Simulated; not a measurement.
# IrRu (R-3m): settings compared

The runs below take IrRu through band structure, with HSE03, HSEsol, HSE06.

Program: an electronic-structure code. These are calculated values, not measurements. Logs are shortened: lines on timing, memory, paths and dates and some standing lists are left out, and cuts for length are marked.

### 1 The crystal as given

Symmetry: R-3m, No. 166, trigonal system. The conventional cell has a = 2.696 Å, b = 2.696 Å, c = 13.277 Å, α = 90.00°, β = 90.00°, γ = 120.00°. Around Ir (site symmetry -3m) lie 6 Ir at 2.70 Å and 6 Ru at 2.71 Å. Ru (site symmetry -3m) is surrounded by 6 Ru at 2.70 Å and 6 Ir at 2.71 Å.

The cell comes from a database or a generator and needn't be the stable form of this composition.

### 2 Band structure, HSE03

input reads:

```
crystal:
  lattice:
    - [1.3481429083, 0.778350671, 4.4257826307]
    - [-1.3481429083, 0.778350671, 4.4257826307]
    - [0.0, -1.556701342, 4.4257826307]
  atoms:
    - { symbol: Ir, position: [0.0, 0.0, 0.0] }
    - { symbol: Ru, position: [0.5, 0.5, 0.5] }
hamiltonian:
  xc: { exchange: pbe, correlation: pbe, exx: { coeff: 0.25, omega: 0.3 } }
  pseudopotentials: { kind: paw }
kpoints:
  mp_grid: { grid: [6, 6, 6] }
  band_path:
    path:
      - [[0.0, 0.0, 0.0], [0.5, 0.0, 0.0], [0.5, 0.187286217, -0.187286217]]
      - [[0.812713783, 0.5, 0.187286217], [0.5, 0.5, 0.5], [0.0, 0.0, 0.0], [0.3436431085, 0.0, -0.3436431085]]
      - [[0.6563568915, 0.3436431085, 0.0], [0.5, 0.5, 0.0], [0.6563568915, 0.6563568915, 0.187286217], [0.5, 0.5, 0.5]]
      - [[0.5, 0.0, 0.0], [0.812713783, 0.3436431085, 0.3436431085]]
    npoints: 4
scf:
  occupations: { method: fermi_dirac, width: 0.05 }
  n_extra_bands: 6
output:
  forces: true
  stress: true
  eigenvalues: true
  fatbands: false
```

Potentials or basis: built-in PAW.

The program printed:

```text
Warning: output.stress: scf.convergence.dr2_threshold = 1e-7 eV (the SCF's general default) is looser than the 2e-10 eV advised for a printed stress (1e-10 eV for each atom of the cell: 2). What an SCF threshold leaves in a stress goes as its square root, and in the free energy as the threshold itself, and one threshold admits the most on a small cell: of the crystals measured, under no hybrid functional and no lock of the moments, on runs that ended without the residual-converged pass, on stresses that held no estimate of that error, the worst erred by over 100 MPa in a component at 1e-7 eV an atom and by under 5 at 1e-10. Set scf.convergence.dr2_threshold to 2e-10 eV or tighter. The threshold is an SCF's pass mark: one that does not reach it within its budget of iterations ends unconverged, or closes short of it on a stop that the run arms, and scf.convergence.dr2_threshold's page says what that costs each kind of run
Warning: output.stress: scf.exx.energy_threshold = 1e-6 eV is looser than the 2e-8 eV advised for a stress under a hybrid functional (1e-8 eV for each atom of the cell: 2). Every SCF of the exchange loop can meet its threshold on dr2 while the loop round them stops early: no threshold on dr2 bounds what that leaves in the stress. Set scf.exx.energy_threshold to 2e-8 eV or tighter. The threshold is the loop's pass mark: a loop that does not reach it within its budget of cycles ends unconverged, and scf.exx.energy_threshold's page has the law
basis.fft_grid_basis auto: the FFT boxes are laid along the combinations [[1, 0, -1], [0, 1, -1], [0, 0, 1]] of the cell's own vectors, 2.696, 2.696 and 4.692 Å long. The dense box has 20×20×32 points. Along the cell's own vectors, as sized, it would have 32×32×32, 2.56 times as many. Of the 12 symmetry operations that the crystal satisfies within crystal.symmetry.tolerance (time reversal apart; of a slab, those that keep its plane) the dense box along the cell's own vectors carries 12, and the one as laid loses 8 of those. basis.fft_grid_basis: typed keeps the cell's own vectors: state it where this run's energies or levels are differenced outside the engine with another run's, or held beside a run that keeps those vectors.
scf.n_extra_bands = 6 over 17 filled bands (N_el = 33.0): the run solves 23 bands
GPUs: using 1 of 1 available (devices: 1).
Engine: dft, x86_64-unknown-linux-gnu
Pseudopotentials: kind: paw
Pseudopotential: Ir, paw, valence charge 17, recommended cutoff 420 eV (normal), Ir.paw
Pseudopotential: Ru, paw, valence charge 16, recommended cutoff 420 eV (normal), Ru.paw
Functional definition: unnamed
  parameter a_1 = 0.25
  parameter omega_1 = 0.3/angstrom
  exchange = pbe_x + (-a_1)*pbe_x_sr(omega_1) + a_1*exact_x_sr(omega_1)
  correlation = pbe_c
device memory: the entry about to start is reckoned to put 0.5 GiB on a device that reports 58.0 GiB free (of which the cap on the GPU budget leaves the run 18.0 GiB)
GPU FFT provider: cuFFT
GPU libraries: cuBLAS 13.8.2, cuFFT 12.4.0, cuSOLVER 12.3.4
Crystal: 2 atoms, lattice volume = 27.865 Å³
Basis set: ecut = 420 eV, 555 PW (Γ), FFT grids on a1−a3, a2−a3, a3, exchange–correlation on 40×40×64 points (8 copies of the dense FFT grid, shifted against one another)
Bands: 23, of which v1, the nominal top of the filled ones, is band 17 counted from 1 (16 counted from 0)
Symmetry: 12 space group operations
Space group: R-3m (ITA 166), of the structure as read, at distance tolerance 3.0e-5 Å
k-points: 32 of 216
Non-local potential: Ir, projectors of the file, l = 0: 3, l = 1: 2, l = 2: 2, l = 3: 1
Non-local potential: Ru, projectors of the file, l = 0: 3, l = 1: 2, l = 2: 2, l = 3: 1
PAW form: soft (Blöchl's): semilocal exchange-correlation on the pseudo side does not see the compensation charge
PAW frozen core: Ir, regenerated for the run's functional, and the local potential with it (the file was generated under x = pbe(κ = 0.804, μ = 0.2195149727645171), c = pbe(β = 0.06672455060314922))
PAW frozen core: Ru, regenerated for the run's functional, and the local potential with it (the file was generated under x = pbe(κ = 0.804, μ = 0.2195149727645171), c = pbe(β = 0.06672455060314922))
PAW one-centre angular grid: Ir, 590 points (default); XC on 64 Gauss nodes
PAW one-centre angular grid: Ru, 590 points (default); XC on 64 Gauss nodes
[... 69 lines left out ...]
  Residual-converged pass: ⟨swp⟩=2.6  Hψ=1294  notcnv=0  max |occ|·‖R‖ = 2.4e-6 eV (tolerance 2.4e-6 eV)  dr2=4.08e-9  dr2_onsite=2.41e-10  max |Δocc| = 4.7e-12
hybrid outer 3: dexx = +9.996e-8 eV, tail = 1.00e-8 eV, Δε = 3.56e-4 eV (about 1.25e-4 eV left of the loop's levels), ΔF = 1.35e-28 eV/Å (tail 5.96e-29)
device memory: the entry about to start is reckoned to put 0.4 GiB on a device that reports 43.3 GiB free (of which the cap on the GPU budget leaves the run 18.0 GiB)
NSCF: frozen V_eff on 40 k-points, pencils in batches of 32, up to order 104
hybrid SCF converged: 3 outer / 20 inner (+8 warm-up), last move |dexx| = 1.00e-7 eV, tail = 1.00e-8 eV
Stability not checked: this state was not tested for a lower state beside it, because the functional holds exact exchange (a hybrid, or Hartree-Fock), whose exchange loop this test does not read (fock_operator; see scf.lower_state_search)
Free energy (F): -17817.172120 eV
Frozen-core exchange: fock
Harris-Foulkes:  -17817.172120 eV  (|F-HF|=1.78e-9)
Internal energy: -17817.151385 eV  (E = F + TS)
E sigma→0 (E₀):  -17817.161753 eV
Entropy (-TS):   -0.020735 eV (-10.368 meV/atom)
Fermi energy:    24.131427 eV
--- Per-component energies (eV) ---
  E_band       = -209.527060
  E_kinetic    = 1136.316035
  E_local      = -2326.543155  (includes V_loc(G=0)·N_el)
  E_nonlocal   = 415.064630
  E_hartree    = 812.704174
  E_xc         = -370.835803
  E_vxc        = -431.881165  (∫ρ·V_xc dr)
  E_exx        = -105.863764  (= α·E_x^exact, valence–valence)
  E_paw        = -12668.049657  (= ΣΔE_a)
  E_vpaw       = -416.164487  (= ΣTr[D̂ρ^β])
  E_aug_tail   = -0.000119  (compensation charges beyond the density's cutoff)
  E_ewald      = -4707.249886
  E_core_change = -2.693840  (= ΣΔE_core)
  E_smearing   = -0.020735  (= −TS)
  E_closure    = -0.000000  (closes the sum)
  Σ components = -17817.172120   (vs F -17817.172120, Δ=0.00e0)
--- Forces (eV/Å), atoms counted from 1 ---
  atom   1  Ir     0.00000000     0.00000000     0.00000000
  atom   2  Ru     0.00000000     0.00000000     0.00000000
  max |Σ_I F_I| component: 3.37e-29 eV/Å
--- Stress (GPa, compression-positive) ---
       -2.856905       0.000000       0.000000
        0.000000      -2.856905      -0.000000
        0.000000      -0.000000     -10.861506
  P = ⅓ Tr σ = -5.5251 GPa (-55.251 kbar)
--- Band table (eV; the first three rows and the last of 32) ---
  k-point 0: bands = ["-72.6064", "-53.2572", "-28.2220", "-27.7215", "-27.7215", "-21.8235", "-21.3318", "-21.3318", "13.5153", "16.5635", "20.0391", "20.0391", "20.5822", "20.7881", "20.7881", "23.1436", "23.1436", "24.2341", "25.7247", "25.7247", "33.8380", "38.8710", "39.2777"]
  k-point 1: bands = ["-72.5916", "-53.2256", "-28.1876", "-27.9198", "-27.7696", "-21.8052", "-21.5644", "-21.3873", "14.7147", "17.4802", "19.3073", "19.9549", "20.9269", "21.1089", "21.3507", "21.7441", "22.5223", "23.4393", "25.2722", "29.0665", "33.7156", "40.5457", "41.0425"]
  k-point 2: bands = ["-72.5620", "-53.1617", "-28.3061", "-28.1189", "-27.8651", "-22.0146", "-21.7687", "-21.4959", "16.6984", "18.0414", "18.7734", "19.2628", "20.4734", "20.7958", "21.8609", "22.8067", "24.2422", "24.7109", "25.0289", "31.2230", "35.5917", "36.8822", "39.8294"]
  k-point 31: bands = ["-72.6063", "-53.2582", "-28.1859", "-27.7214", "-27.7214", "-21.8861", "-21.3339", "-21.3339", "14.8740", "17.1851", "19.8031", "20.4695", "20.4695", "20.5154", "21.4270", "21.4270", "23.2508", "23.2508", "23.8130", "23.8130", "39.2927", "39.4632", "41.4577"]
```

bands.tsv:

```text
# k_distance	band_0	band_1	band_2	band_3	band_4	band_5	band_6	band_7	band_8	band_9	band_10	band_11	band_12	band_13	band_14	band_15	band_16	band_17	band_18	band_19	band_20	band_21	band_22
# fermi_ev = 24.131433
[... 59 lines left out ...]
8.489763	-96.678682	-77.261210	-52.626986	-52.219784	-52.043915	-46.356738	-45.876354	-45.679030	-7.643826	-6.779631	-6.264787	-4.726121	-2.822594	-2.684619	-1.596428	-0.255033	1.596052	1.941017	4.368942	4.926393	9.427495	11.994736	15.754445
8.609885	-96.678846	-77.261544	-52.627694	-52.223596	-52.043888	-46.349143	-45.870897	-45.677622	-7.848319	-7.193391	-6.623736	-4.438618	-3.238072	-1.961448	-0.551494	0.382293	1.549166	1.969219	3.798401	4.337715	9.281381	12.683504	15.003964
8.730007	-96.679076	-77.262022	-52.627398	-52.227577	-52.043623	-46.340762	-45.865457	-45.675940	-8.037734	-7.503234	-6.906387	-4.163894	-3.547896	-1.214094	0.615217	0.897180	1.508949	2.014252	3.077401	3.576244	9.305199	13.257268	14.236731
```

Wall time 55 s (1 × NVIDIA H100 80GB HBM3 with 2 threads of AMD EPYC 7R13 (Zen 3), shared host); peak memory 2.5 GiB.

Results:

* Free energy: -17817.1721 eV
* Pressure: -5.5 GPa
* Band gap on the k mesh: none (metal or under the smearing width)

Stress tensor (GPa, compression positive):
```
 -2.86   0.00   0.00
  0.00  -2.86   0.00
  0.00   0.00 -10.86
```

Levels at the corners of the path, in eV from the Fermi level:
```
point  band 14  band 15  band 16  band 17  band 18  band 19
    Γ    -3.34    -3.34    -0.99    -0.99     0.10     1.59
    L    -2.79    -1.96    -1.33     1.65     1.91     4.88
   B1    -2.93    -1.55    -1.46     1.22     1.32     7.18
    B    -2.93    -1.55    -1.46     1.22     1.32     7.18
    Z    -3.62    -2.70    -2.70    -0.88    -0.88    -0.32
    Γ    -3.34    -3.34    -0.99    -0.99     0.10     1.59
    X    -2.95    -1.73    -1.18     0.92     1.36     7.01
    Q    -2.95    -1.73    -1.18     0.92     1.36     7.01
    F     0.14     1.23     1.58     1.61     2.32     2.32
   P1    -1.21     0.62     0.90     1.51     2.01     3.08
    Z    -3.62    -2.70    -2.70    -0.88    -0.88    -0.32
    L    -2.79    -1.96    -1.33     1.65     1.91     4.88
    P    -1.21     0.62     0.90     1.51     2.01     3.08
```

Caveat: the k mesh is coarse (spacing up to 0.46 Å⁻¹), so the values aren't converged, least of all with exact exchange; spin-orbit coupling is left out, which moves the levels of the heavy elements; the PAW data sets come from PBE, with cores solved anew for the run's functional, which leaves a small shift of forces and pressure; the thresholds are loose for stress.

### 3 Band structure, HSEsol

input: that of step 2 with these lines changed.

```diff
@@ -9,3 +9,6 @@
 hamiltonian:
-  xc: { exchange: pbe, correlation: pbe, exx: { coeff: 0.25, omega: 0.3 } }
+  xc:
+    exchange: hjs_pbesol
+    correlation: pbesol
+    exx: { coeff: 0.25, omega: 0.207 }
   pseudopotentials: { kind: paw }
@@ -28 +31,5 @@
   fatbands: false
+  write_density: true
+  write_potential: true
+  elf: true
+  volumetric_format: npy
```

Potentials or basis: built-in PAW.

It took 46 s on 1 × NVIDIA H100 80GB HBM3 with 2 threads of AMD EPYC 7R13 (Zen 3), shared host; peak memory 2.5 GiB.

Results (log left out):

```yaml
Free_energy: -17670.7017 eV
Pressure: -13.2 GPa
Band_gap_on_the_k_mesh: none (metal or under the smearing width)
```

Stress tensor (GPa, compression positive):
```
-10.41   0.00   0.00
  0.00 -10.41   0.00
  0.00   0.00 -18.80
```

Levels at the corners of the path, in eV from the Fermi level:
```
point  band 13  band 14  band 15  band 16  band 17  band 18  band 19  band 20
    Γ    -3.68    -3.49    -3.49    -1.11    -1.11     0.04     1.71     1.71
    L    -3.51    -2.88    -2.06    -1.42     1.74     2.02     5.01     5.52
   B1    -3.95    -3.05    -1.65    -1.56     1.31     1.43     7.30     8.11
    B    -3.95    -3.05    -1.65    -1.56     1.31     1.43     7.30     8.11
    Z    -3.81    -3.73    -2.84    -2.84    -0.92    -0.92    -0.33    -0.33
    Γ    -3.68    -3.49    -3.49    -1.11    -1.11     0.04     1.71     1.71
    X    -4.13    -3.07    -1.84    -1.28     1.01     1.47     7.13     7.93
    Q    -4.13    -3.07    -1.84    -1.28     1.01     1.47     7.13     7.93
    F    -4.00     0.09     1.23     1.70     1.71     2.42     2.44     2.94
   P1    -3.70    -1.27     0.63     0.90     1.60     2.11     3.18     3.66
    Z    -3.81    -3.73    -2.84    -2.84    -0.92    -0.92    -0.33    -0.33
    L    -3.51    -2.88    -2.06    -1.42     1.74     2.02     5.01     5.52
    P    -3.70    -1.27     0.63     0.90     1.60     2.11     3.18     3.66
```

Caveat: the k mesh is coarse (spacing up to 0.46 Å⁻¹), so the values aren't converged, least of all with exact exchange; spin-orbit coupling is left out, which moves the levels of the heavy elements; the PAW data sets come from PBE, with cores solved anew for the run's functional, which leaves a small shift of forces and pressure; the thresholds are loose for stress.

### 4 Band structure, HSE06

input: that of step 3 with these lines changed.

```diff
@@ -9,6 +9,3 @@
 hamiltonian:
-  xc:
-    exchange: hjs_pbesol
-    correlation: pbesol
-    exx: { coeff: 0.25, omega: 0.207 }
+  xc: hse06
   pseudopotentials: { kind: paw }
@@ -31,5 +28 @@
   fatbands: false
-  write_density: true
-  write_potential: true
-  elf: true
-  volumetric_format: npy
```

Run time: 62 s. Hardware: 1 × NVIDIA H100 80GB HBM3 with 2 threads of AMD EPYC 7R13 (Zen 3), shared host; peak memory 2.5 GiB.

Results (log left out):

```
Free energy            : -17817.0766 eV
Pressure               : -6.4 GPa
Band gap on the k mesh : none (metal or under the smearing width)
```

Stress tensor (GPa, compression positive):
```
 -3.58   0.00   0.00
  0.00  -3.58   0.00
  0.00   0.00 -12.03
```

Levels at the corners of the path, in eV from the Fermi level:
```csv
point,band 12,band 13,band 14,band 15,band 16,band 17,band 18,band 19,band 20,band 21
Γ,-4.24,-3.66,-3.48,-3.48,-1.12,-1.12,0.07,1.70,1.70,9.87
L,-5.24,-3.49,-2.86,-2.07,-1.43,1.73,2.01,5.01,5.53,10.17
B1,-5.32,-3.94,-3.03,-1.66,-1.57,1.31,1.43,7.32,8.13,8.83
B,-5.32,-3.94,-3.03,-1.66,-1.57,1.31,1.43,7.32,8.13,8.83
Z,-3.80,-3.80,-3.71,-2.83,-2.83,-0.93,-0.93,-0.34,-0.34,15.32
Γ,-4.24,-3.66,-3.48,-3.48,-1.12,-1.12,0.07,1.70,1.70,9.87
X,-5.41,-4.12,-3.05,-1.85,-1.29,1.02,1.47,7.16,7.94,9.42
Q,-5.41,-4.12,-3.05,-1.85,-1.29,1.02,1.47,7.16,7.94,9.42
F,-4.00,-4.00,0.12,1.21,1.69,1.70,2.42,2.44,2.97,9.49
P1,-4.32,-3.69,-1.25,0.65,0.87,1.59,2.11,3.19,3.68,9.47
Z,-3.80,-3.80,-3.71,-2.83,-2.83,-0.93,-0.93,-0.34,-0.34,15.32
L,-5.24,-3.49,-2.86,-2.07,-1.43,1.73,2.01,5.01,5.53,10.17
P,-4.32,-3.69,-1.25,0.65,0.87,1.59,2.11,3.19,3.68,9.47
```

Caveat: the k mesh is coarse (spacing up to 0.46 Å⁻¹), so the values aren't converged, least of all with exact exchange; spin-orbit coupling is left out, which moves the levels of the heavy elements; the PAW data sets come from PBE, with cores solved anew for the run's functional, which leaves a small shift of forces and pressure; the thresholds are loose for stress.

### 5 Summary

```csv
level,gap on the mesh (eV),pressure (GPa)
HSE03,none,-5.5
HSEsol,none,-13.2
HSE06,none,-6.4
```

Alike in all rows: task band structure; potentials or basis built-in PAW; no spin polarisation; cell as given; k mesh 6 × 6 × 6; cutoff (eV) 420; smearing fermi-dirac 0.05 eV; the mesh is coarse, so values aren't converged.

Caveats: all runs use coarse meshes; spin-orbit coupling is left out, which moves the levels of the heavy elements; the PAW data sets come from PBE, with cores solved anew for the run's functional, which leaves a small shift of forces and pressure; the thresholds are loose for stress.

Absolute energies hang on the potentials; compare differences alone.
